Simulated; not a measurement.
# Ba2PCl(001) (R-3m bulk, slab 14 Å thick): what a tunnelling microscope would see

Aim: relax Ba2PCl(001) (R-3m bulk, slab 14 Å thick), then simulate its STM images at several biases.

Method: DFT PBE, scalar-relativistic, plane waves, PAW.

## (1) The structure to begin with

Symmetry: P3m1, No. 156, trigonal system. The conventional cell has a = 4.631 Å, b = 4.631 Å, c = 33.361 Å, α = 90.00°, β = 90.00°, γ = 120.00°. P (site symmetry 3m) is surrounded by 3 Ba at 3.21 Å. Ba (site symmetry 3m) is surrounded by 3 P at 3.21 Å and 3 Cl at 3.34 Å. Around Cl (site symmetry 3m) lie 6 Ba at 3.34 Å. Around P (site symmetry 3m) lie 6 Ba at 3.21 Å. Around Ba (site symmetry 3m) lie 3 Cl at 3.34 Å.

Coordinates:

```
P Ba Cl
1.0
     4.63100    0.00000    0.00000
    -2.31550    4.01056    0.00000
     0.00000    0.00000   33.36105
P Ba Cl
2 4 2
Direct
  0.33333 0.66667 0.29975
  0.00000 0.00000 0.52666
  0.00000 0.00000 0.35307
  0.33333 0.66667 0.47334
  0.66667 0.33333 0.57999
  0.00000 0.00000 0.70025
  0.66667 0.33333 0.41321
  0.33333 0.66667 0.64012
```

Slab cut from the bulk at the bulk's listed lattice constants, lower half held.

## (2) Relaxing the atoms

input.yaml

```yaml
crystal:
  lattice:
    - [4.63099842, 0.0, 0.0]
    - [-2.31549921, 4.01056228, 0.0]
    - [0.0, 0.0, 33.3610498248]
  atoms:
    - { symbol: P, position: [0.33333333, 0.66666667, 0.2997507588] }
    - { symbol: Ba, position: [0.0, 0.0, 0.3530749175] }
    - { symbol: Cl, position: [0.66666667, 0.33333333, 0.4132064191] }
    - { symbol: Ba, position: [0.33333333, 0.66666667, 0.4733379206] }
    - { symbol: P, position: [0.0, 0.0, 0.5266620794] }
    - { symbol: Ba, position: [0.66666667, 0.33333333, 0.5799862381] }
    - { symbol: Cl, position: [0.33333333, 0.66666667, 0.6401177396] }
    - { symbol: Ba, position: [0.0, 0.0, 0.7002492412] }
basis:
  ecutwfc: 420.0
  fft_grid_basis: typed
kpoints:
  mp_grid: { grid: [9, 9, 1] }
hamiltonian:
  xc: pbe
  pseudopotentials: { kind: paw }
scf:
  occupations: { method: gaussian, width: 0.05 }
output:
  forces: true
  eigenvalues: true
efield:
  axis: 3
  dipole_correction: true
  ramp_width: 0.04
relax:
  adjacent_minimum: "off"
  f_tol: 0.04
  max_steps: 40
  constraints: [{ sites: [0, 1, 2, 3] }]
```

Launch:

```
$ dft run input.yaml --threads 1 --pin off --max-ram 2211MiB --backend cpu --events-out ev --progress --plain --runs-dir out
```

What it wrote, cut to the lines that bear on the results:

```text
Warning: RAYON_NUM_THREADS=1 ignored (pool sized by the plan → 1); use --threads N
[...]
Pseudopotentials: kind: paw
Pseudopotential: P, paw, valence charge 5, recommended cutoff 420 eV (normal), P.paw
Pseudopotential: Ba, paw, valence charge 10, recommended cutoff 420 eV (normal), Ba.paw
Pseudopotential: Cl, paw, valence charge 7, recommended cutoff 420 eV (normal), Cl.paw
Functional definition: PBE
[...]
Crystal: 8 atoms, lattice volume = 619.612 Å³
Basis set: ecut = 420 eV, 12189 PW (Γ), exchange–correlation on 64×64×450 points (8 copies of the dense FFT grid, shifted against one another)
Bands: 40, of which v1, the nominal top of the filled ones, is band 32 counted from 1 (31 counted from 0)
Symmetry: 6 space group operations
Space group: P3m1 (ITA 156), of the structure as read, at distance tolerance 8.5e-5 Å
k-points: 12 of 81 (time reversal used)
[...]
SCF iter   1: F=—  HF=-27477.404566 eV  |F-HF|=—  |Δ(HF+E_count)|=         —  Δρ=3.72e-3  dr2=3.93e-1  ethr=1.77e-3  p=0.351 e·Å  D=1.03e-1 V/Å  ΔV_dip=-3.42 eV  dr2_dipole=4.30e-2  V_vac-E_F(+/−)=2.97/6.39 eV  ⟨swp⟩=20.1  Hψ=4312  notcnv=0  defer=3
[...]
relax step   1: F+E_penalty+E_count = -27477.35790225 eV  Δ(F+E_penalty+E_count) = +0.000e0 eV  max|allowed force component| = 7.493e-1 eV/Å  Δτ_max = 0.0000 Å  (11 SCF iters, dr2 threshold 4.00e-5 eV, accepted)
[...]
Dipole field:    D = 0.107304 V/Å  (p = 0.367428 e·Å, saw-weighted, corrected)
Work function:   Φ+ = 2.7889 eV   Φ− = 6.3687 eV
Levels:          The Fermi level and band energies are counted from a zero that moves with the ramp; work functions are not
[...]
--- Forces (eV/Å), atoms counted from 1 ---
  atom   1  P     -0.00000000     0.00000000     0.54840466
  atom   2  Ba    -0.00000000    -0.00000000    -0.84233020
  atom   3  Cl    -0.00000000     0.00000000     0.17569318
  atom   4  Ba     0.00000000     0.00000000     0.11477027
  atom   5  P      0.00000000    -0.00000000    -0.00805298
  atom   6  Ba    -0.00000000     0.00000000     0.00476817
  atom   7  Cl     0.00000000     0.00000000     0.01545504
  atom   8  Ba     0.00000000     0.00000000    -0.00866284
[...]
--- Band table (eV; the first three rows and the last of 12) ---
[...]
--- Relaxed structure (4 steps of the walk, 4 accepted, 0 SCFs on fresh bases) ---
  F+E_penalty+E_count = -27477.43315550 eV   max|allowed force component| = 1.546e-2 eV/Å
  atoms:
    - { symbol: P, position: [0.33333333333333326, 0.6666666666666665, 0.2997507588] }
    - { symbol: Ba, position: [-1.850371705985301e-17, -2.9490299091605714e-17, 0.35307491750000003] }
    - { symbol: Cl, position: [0.6666666666666666, 0.33333333333333326, 0.4132064191] }
    - { symbol: Ba, position: [0.33333333333333326, 0.6666666666666665, 0.4733379206] }
    - { symbol: P, position: [-1.87216903815288e-17, -2.992624573495729e-17, 0.5252459272406992] }
    - { symbol: Ba, position: [0.6666666666666666, 0.33333333333333326, 0.5750541092584465] }
    - { symbol: Cl, position: [0.33333333333333326, 0.6666666666666665, 0.6411610260356564] }
    - { symbol: Ba, position: [-1.772727841468593e-17, -2.7937421801271556e-17, 0.7052936900135729] }
```

Wall time 5.6 min (1 thread of Arm Neoverse N1, shared host); peak memory 0.73 GiB.

Relaxation path:

```
step  energy from step 1 (eV/cell)  largest force component (eV/Å)
   1                        0.0000                          0.7493
   2                       -0.0671                          0.1549
   3                       -0.0737                          0.0529
   4                       -0.0753                          0.0155
```

Step 1 is the start.

The cell repeats along c, and a dipole correction in the vacuum removes the field between the copies.

Atoms 1, 2, 3, 4, counted from 1, stay fixed.

Read from this run: work function 2.79 eV (top face), 6.37 eV (bottom face); dipole along +c 0.367 e·Å per cell.

## (3) Densities by energy window

The windows are in eV from the zero of bias; a denser mesh resolves them.

input.yaml

```yaml
crystal:
  lattice:
    - [4.63099842, 0.0, 0.0]
    - [-2.31549921, 4.01056228, 0.0]
    - [0.0, 0.0, 33.3610498248]
  atoms:
    - { symbol: P, position: [0.3333333332, 0.6666666664, 0.2997507588] }
    - { symbol: Ba, position: [0.0, 0.0, 0.3530749175] }
    - { symbol: Cl, position: [0.6666666668, 0.3333333332, 0.4132064191] }
    - { symbol: Ba, position: [0.3333333332, 0.6666666664, 0.4733379206] }
    - { symbol: P, position: [0.0, 0.0, 0.5252459272] }
    - { symbol: Ba, position: [0.6666666668, 0.3333333332, 0.5750541093] }
    - { symbol: Cl, position: [0.3333333332, 0.6666666664, 0.641161026] }
    - { symbol: Ba, position: [0.0, 0.0, 0.70529369] }
basis:
  ecutwfc: 420.0
  fft_grid_basis: typed
kpoints:
  mp_grid: { grid: [15, 15, 1] }
hamiltonian:
  xc: pbe
  pseudopotentials: { kind: paw }
scf:
  occupations: { method: gaussian, width: 0.05 }
output:
  forces: true
  eigenvalues: true
  band_densities:
    - { e_range: [-2.0, -1.0] }
    - { e_range: [-1.0, -0.5] }
    - { e_range: [-0.5, -0.25] }
    - { e_range: [-0.25, 0.0] }
    - { e_range: [0.0, 0.25] }
    - { e_range: [0.25, 0.5] }
    - { e_range: [0.5, 1.0] }
    - { e_range: [1.0, 1.5] }
  band_residual_tolerance: 1.0e-05
  write_potential: true
  elf: true
  write_density: true
  volumetric_format: npy
efield:
  axis: 3
  dipole_correction: true
  ramp_width: 0.04
checkpoint:
  read: start.run
  write: ck
  compress: false
  write_wavefunctions: false
  write_every: 100000
```

Launch:

```
$ dft run input.yaml --threads 1 --pin off --max-ram 2211MiB --backend cpu --events-out ev --progress --plain --runs-dir out
```

What it wrote:

```text
Warning: RAYON_NUM_THREADS=1 ignored (pool sized by the plan → 1); use --threads N
Engine: dft, aarch64-unknown-linux-gnu
Pseudopotentials: kind: paw
Pseudopotential: P, paw, valence charge 5, recommended cutoff 420 eV (normal), P.paw
Pseudopotential: Ba, paw, valence charge 10, recommended cutoff 420 eV (normal), Ba.paw
Pseudopotential: Cl, paw, valence charge 7, recommended cutoff 420 eV (normal), Cl.paw
Functional definition: PBE
  parameter kappa = 0.804
  parameter beta = 0.06672455060314922
  exchange = pbe_x(kappa = kappa, mu = beta*pi^2/3)
  correlation = pbe_c(beta = beta)
Crystal: 8 atoms, lattice volume = 619.612 Å³
Basis set: ecut = 420 eV, 12189 PW (Γ), exchange–correlation on 64×64×450 points (8 copies of the dense FFT grid, shifted against one another)
Bands: 40, of which v1, the nominal top of the filled ones, is band 32 counted from 1 (31 counted from 0)
Symmetry: 6 space group operations
Space group: P3m1 (ITA 156), of the structure as read, at distance tolerance 8.5e-5 Å
k-points: 27 of 225 (time reversal used)
Non-local potential: P, projectors of the file, l = 0: 2, l = 1: 2, l = 2: 2
Non-local potential: Ba, projectors of the file, l = 0: 3, l = 1: 2, l = 2: 2, l = 3: 2
Non-local potential: Cl, projectors of the file, l = 0: 2, l = 1: 2, l = 2: 2
PAW form: soft (Blöchl's): semilocal exchange-correlation on the pseudo side does not see the compensation charge
PAW one-centre angular grid: P, 110 points (default); XC on 64 Gauss nodes
PAW one-centre angular grid: Ba, 194 points (default); XC on 64 Gauss nodes
PAW one-centre angular grid: Cl, 110 points (default); XC on 64 Gauss nodes
Initial density: read from a saved state, or passed on in memory by an earlier SCF of this step, an earlier step, the calling program or the single point that the run made first
Stability of the state it starts from, as read at its close in the unpolarized treatment: not read negative (Ritz values of 1 − χ₀K, real part plus size of imaginary part, from 1.0 to 1.1, by its mixing steps under the symmetry group of the SCF that read it)
Initial wavefunctions: pseudopotential atomic-orbital guess
Functional: x = pbe(κ = 0.804, μ = 0.2195149727645171), c = pbe(β = 0.06672455060314922)
iter 1 solved again at ethr=1.12e-4 eV; its pass at ethr=3.10e-3 eV (dr2=7.16e-2 eV) is discarded
SCF iter   1: F=—  HF=-27477.438056 eV  |F-HF|=—  |Δ(HF+E_count)|=         —  Δρ=4.38e-4  dr2=5.95e-2  ethr=1.12e-4  p=0.367 e·Å  D=1.07e-1 V/Å  ΔV_dip=-3.58 eV  dr2_dipole=4.08e-2  V_vac-E_F(+/−)=2.79/6.37 eV  ⟨swp⟩=3.3  Hψ=10835  notcnv=0
efield: sawtooth ramp at fractional position 0.9800 (handed on by an earlier solve), width 0.0400; the density the first Hamiltonian is built on has a dipole p = 0.367 e·Å; the dipole correction subtracts the counter field D = 1.07e-1 V/Å, which shifts the + side's vacuum level by -3.58 eV against the − side's; the planar-averaged density in the ramp window peaks in size at 1.9e-7 e/Å³
preconditioner: auto → LDOS  [metal: Δε(μ)=0.006 eV  Ē_g=8.832 eV  σ=0.050 eV  W_gap=0.07  n_scr=84 (ndim 8)  ℏωp=10.1 eV  f_vac=0.467  D(μ)=17.40/eV (n_scr^D=124)  β→1.0]
SCF iter   2: F=—  HF=-27477.437553 eV  |F-HF|=—  |Δ(HF+E_count)|=   5.03e-4  Δρ=1.49e-4  dr2=6.99e-4  ethr=9.29e-5  p=0.366 e·Å  D=1.07e-1 V/Å  ΔV_dip=-3.57 eV  dr2_dipole=3.17e-4  V_vac-E_F(+/−)=2.80/6.37 eV  ⟨swp⟩=1.0  Hψ=1080  notcnv=0
SCF iter   3: F=—  HF=-27477.437570 eV  |F-HF|=—  |Δ(HF+E_count)|=   1.64e-5  Δρ=1.98e-4  dr2=3.51e-4  ethr=1.09e-6  p=0.366 e·Å  D=1.07e-1 V/Å  ΔV_dip=-3.57 eV  dr2_dipole=5.35e-8  V_vac-E_F(+/−)=2.80/6.37 eV  ⟨swp⟩=2.6  Hψ=1499  notcnv=0
SCF iter   4: F=—  HF=-27477.437528 eV  |F-HF|=—  |Δ(HF+E_count)|=   4.20e-5  Δρ=2.54e-5  dr2=1.50e-5  ethr=5.49e-7  p=0.366 e·Å  D=1.07e-1 V/Å  ΔV_dip=-3.57 eV  dr2_dipole=2.25e-6  V_vac-E_F(+/−)=2.80/6.37 eV  ⟨swp⟩=2.0  Hψ=1262  notcnv=0
SCF iter   5: F=—  HF=-27477.437618 eV  |F-HF|=—  |Δ(HF+E_count)|=   9.03e-5  Δρ=8.98e-6  dr2=2.80e-6  ethr=2.35e-8  p=0.367 e·Å  D=1.07e-1 V/Å  ΔV_dip=-3.57 eV  dr2_dipole=1.88e-7  V_vac-E_F(+/−)=2.80/6.37 eV  ⟨swp⟩=2.0  Hψ=1351  notcnv=0
SCF iter   6: F=—  HF=-27477.437618 eV  |F-HF|=—  |Δ(HF+E_count)|=   1.95e-7  Δρ=4.92e-6  dr2=1.44e-6  ethr=4.37e-9  p=0.367 e·Å  D=1.07e-1 V/Å  ΔV_dip=-3.57 eV  dr2_dipole=3.52e-7  V_vac-E_F(+/−)=2.80/6.37 eV  ⟨swp⟩=2.3  Hψ=1577  notcnv=0
SCF iter   7: F=—  HF=-27477.437618 eV  |F-HF|=—  |Δ(HF+E_count)|=   1.62e-8  Δρ=4.02e-6  dr2=4.94e-7  ethr=2.24e-9  p=0.367 e·Å  D=1.07e-1 V/Å  ΔV_dip=-3.57 eV  dr2_dipole=2.94e-9  V_vac-E_F(+/−)=2.80/6.37 eV  ⟨swp⟩=2.0  Hψ=1278  notcnv=0
SCF iter   8: F=—  HF=-27477.437618 eV  |F-HF|=—  |Δ(HF+E_count)|=   3.46e-8  Δρ=2.80e-6  dr2=2.69e-7  ethr=7.73e-10  p=0.367 e·Å  D=1.07e-1 V/Å  ΔV_dip=-3.57 eV  dr2_dipole=3.21e-10  V_vac-E_F(+/−)=2.80/6.37 eV  ⟨swp⟩=2.1  Hψ=1315  notcnv=0
SCF iter   9: F=—  HF=-27477.437618 eV  |F-HF|=—  |Δ(HF+E_count)|=   3.74e-9  Δρ=2.39e-6  dr2=1.78e-7  ethr=4.21e-10  p=0.367 e·Å  D=1.07e-1 V/Å  ΔV_dip=-3.57 eV  dr2_dipole=4.10e-8  V_vac-E_F(+/−)=2.80/6.37 eV  ⟨swp⟩=2.0  Hψ=1200  notcnv=0
SCF iter  10: F=-27477.437618 eV  HF=-27477.437618 eV  |F-HF|=3.36e-8  |Δ(HF+E_count)|=   1.03e-8  Δρ=1.68e-6  dr2=7.67e-8  ethr=1.56e-10  p=0.367 e·Å  D=1.07e-1 V/Å  ΔV_dip=-3.57 eV  dr2_dipole=3.06e-9  V_vac-E_F(+/−)=2.80/6.37 eV  ⟨swp⟩=21.0  Hψ=10972  notcnv=0
SCF 1 converged in 10 iterations: F = -27477.437618 eV  dr2 = 7.67e-8
NSCF: frozen V_eff on 17 k-points
efield: sawtooth ramp at fractional position 0.9800 (kept from the solve that this one continues, or follows in the run), width 0.0400; the density the first Hamiltonian is built on has a dipole p = 0.367 e·Å; the dipole correction subtracts the counter field D = 1.07e-1 V/Å, which shifts the + side's vacuum level by -3.57 eV against the − side's; the planar-averaged density in the ramp window peaks in size at 1.9e-7 e/Å³
WARN: The input density's exchange-correlation potential varies sharply where the density is thin. Do not read a vacuum level from v_tot or v_xc, or from such a field of the output density. On a cell that repeats whose density bears no net charge and no dipole along the vacuum's axis use v_es (v_loc + v_h of the components); under efield.dipole_correction with no amplitude use v_es + v_field, which holds any external_charges[].barrier, or the levels of the report's work_function block, which leave it out; under a non-zero efield.amplitude the vacuum is tilted and has no level; on a cell that repeats and bears such a dipole with no correction it is tilted too, and efield.dipole_correction with no amplitude gives each side of its ramp a level where efield: is served; in a cell that repeats whose density bears a net charge (total_charge, or a fill off its count) it is curved and has none; of a slab under crystal.periodic whose density bears no net charge use v_es, which has a level on each side, short of where the two are joined; of another it falls or rises all the way out and has none; of a slab beside external_charges read slab_vacuum_level instead, which it has where they leave it neutral. The grid or the basis barely resolves most such structure, and the values can differ between equally converged runs; as a rule a tighter scf.convergence.dr2_threshold does not remove it. Where the density itself ripples (under the LDA too) a higher basis.ecutwfc lessens it. The files hold the spikes' plane waves up to the density's cutoff. Files: v_tot and the like, and their columns of v_z.tsv (output.write_potential); v_xc and the like, and their columns of v_comp_z.tsv (output.write_potential_components); where files of the output density stand in their place, no point of their own thin density is over the threshold below, and this is of outcome.potential() and, of a run that writes arrays (npy), the arrays of these names. Measured: with its Gaussian average of σ = 0.25 Å subtracted twice, the exchange-correlation potential is over 0.1 eV at 3 of the grid points where the equally averaged density (valence and model cores) is under 1e-3 e/Å³, and 0.116 eV at the most among them, at an averaged density of 6.9e-8 e/Å³. See output.write_potential in the manual, Limitations
SCF converged after 10 iterations
Free energy (F): -27477.437618 eV
Harris-Foulkes:  -27477.437618 eV  (|F-HF|=3.36e-8)
Internal energy: -27477.415709 eV  (E = F + TS)
E sigma→0 (E₀):  -27477.426663 eV
Entropy (-TS):   -0.021909 eV (-2.739 meV/atom)
Fermi energy:    0.778731 eV
Dipole field:    D = 0.107116 V/Å  (p = 0.366786 e·Å, saw-weighted, corrected)
Work function:   Φ+ = 2.7995 eV   Φ− = 6.3730 eV
Levels:          The Fermi level and band energies are counted from a zero that moves with the ramp; work functions are not
--- Per-component energies (eV) ---
  E_band       = -668.999974
  E_kinetic    = 1129.884850
  E_local      = -34784.642913  (includes V_loc(G=0)·N_el)
  E_nonlocal   = 352.569695
  E_hartree    = 16845.299321
  E_xc         = -1006.452948
  E_vxc        = -903.710960  (∫ρ·V_xc dr)
  E_paw        = -23360.369337  (= ΣΔE_a)
  E_vpaw       = -151.712548  (= ΣTr[D̂ρ^β])
  E_aug_tail   = 0.000179  (compensation charges beyond the density's cutoff)
  E_efield     = 0.019644  (sawtooth field / dipole correction)
  E_vefield    = -2.008907  (∫n·V_field dr)
  E_ewald      = 13346.275799
  E_smearing   = -0.021909  (= −TS)
  E_closure    = 0.000000  (closes the sum)
  Σ components = -27477.437618   (vs F -27477.437618, Δ=0.00e0)
--- Forces (eV/Å), atoms counted from 1 ---
  atom   1  P      0.00000000     0.00000000     0.54003805
  atom   2  Ba     0.00000000    -0.00000000    -0.83562557
  atom   3  Cl     0.00000000     0.00000000     0.18084928
  atom   4  Ba    -0.00000000     0.00000000     0.10725702
  atom   5  P      0.00000000    -0.00000000    -0.00051766
  atom   6  Ba    -0.00000000     0.00000000    -0.00361018
  atom   7  Cl    -0.00000000     0.00000000     0.01631917
  atom   8  Ba    -0.00000000     0.00000000    -0.00469044
  max |Σ_I F_I| component: 1.97e-5 eV/Å
--- Band table (eV; the first three rows and the last of 27) ---
  k-point 0: bands = ["-28.8829", "-27.0878", "-27.0421", "-26.8364", "-16.2047", "-15.8711", "-14.0479", "-13.8642", "-13.8642", "-12.5995", "-12.2083", "-12.2083", "-12.1672", "-12.1588", "-12.1588", "-12.1132", "-11.9281", "-11.9281", "-7.4243", "-7.2442", "-4.6412", "-4.3443", "-4.3443", "-4.2121", "-4.0722", "-4.0722", "-1.0282", "-0.4565", "-0.1456", "-0.1456", "0.1967", "0.8488", "0.8488", "1.4416", "1.9475", "2.2918", "2.2918", "2.4424", "2.9473", "2.9914"]
  k-point 1: bands = ["-28.8822", "-27.0867", "-27.0415", "-26.8355", "-16.2026", "-15.8699", "-14.0509", "-13.8716", "-13.8668", "-12.6014", "-12.2231", "-12.2139", "-12.1715", "-12.1660", "-12.1600", "-12.1168", "-11.9358", "-11.9313", "-7.4146", "-7.2364", "-4.6346", "-4.3656", "-4.3477", "-4.2083", "-4.0836", "-4.0735", "-0.9836", "-0.4309", "-0.1728", "-0.1397", "0.2259", "0.7967", "0.8489", "1.4677", "1.9476", "2.2283", "2.3402", "2.4741", "2.9217", "2.9956"]
  k-point 2: bands = ["-28.8802", "-27.0835", "-27.0396", "-26.8331", "-16.1969", "-15.8667", "-14.0594", "-13.8923", "-13.8742", "-12.6070", "-12.2629", "-12.2288", "-12.1955", "-12.1722", "-12.1644", "-12.1310", "-11.9568", "-11.9405", "-7.3891", "-7.2146", "-4.6165", "-4.4235", "-4.3573", "-4.1974", "-4.1167", "-4.0771", "-0.8676", "-0.3924", "-0.1814", "-0.1236", "0.2881", "0.6774", "0.8490", "1.5174", "1.8815", "2.1859", "2.4615", "2.4850", "2.8719", "3.0148"]
  k-point 26: bands = ["-28.8643", "-27.0575", "-27.0257", "-26.8135", "-16.1528", "-15.8432", "-14.1014", "-14.0360", "-13.9713", "-12.6077", "-12.4627", "-12.4578", "-12.3560", "-12.2645", "-12.2434", "-12.1821", "-12.1024", "-12.0380", "-7.2364", "-7.0582", "-4.6519", "-4.6245", "-4.4924", "-4.2641", "-4.2640", "-4.0647", "-0.4360", "-0.4312", "-0.1565", "0.1582", "0.5797", "0.7933", "1.2630", "1.4522", "2.2178", "2.4421", "2.8907", "2.9245", "3.2873", "3.2924"]
--- Band densities, each state counted as filled ---
  window                                       electrons  max residual (eV)  cut levels
  e_range: [-2, -1]                             3.626667             3.5e-9           0
  e_range: [-1, -0.5]                           4.542222             3.3e-9           0
  e_range: [-0.5, -0.25]                        0.640000             2.8e-9           0
  e_range: [-0.25, 0]                           3.271111             5.0e-9           0
  e_range: [0, 0.25]                            1.742222             3.4e-6           0
  e_range: [0.25, 0.5]                          0.817778             3.1e-6           0
  e_range: [0.5, 1]                             1.786667             3.4e-6           0
  e_range: [1, 1.5]                             2.853333             2.7e-6           0
```

Wall time 5.7 min (1 thread of Arm Neoverse N1, shared host); peak memory 0.95 GiB.

Read from this run: work function 2.80 eV (top face), 6.37 eV (bottom face); dipole along +c 0.367 e·Å per cell.

band_densities.tsv:

```
# window	n_electrons	max_residual_ev	n_cut_levels
# fermi_ev = 0.778731
# range_zeros_ev = 0.778731
# range_zeros_ev: from where a range's energies are measured, in spin up and in spin down where the run solves two channels
e_range_-2_-1	3.626667	3.534e-9	0
e_range_-1_-0.5	4.542222	3.308e-9	0
e_range_-0.5_-0.25	0.640000	2.767e-9	0
e_range_-0.25_0	3.271111	4.990e-9	0
e_range_0_0.25	1.742222	3.366e-6	0
e_range_0.25_0.5	0.817778	3.124e-6	0
e_range_0.5_1	1.786667	3.436e-6	0
e_range_1_1.5	2.853333	2.713e-6	0
```

(Part 1 of 2 ends here.)
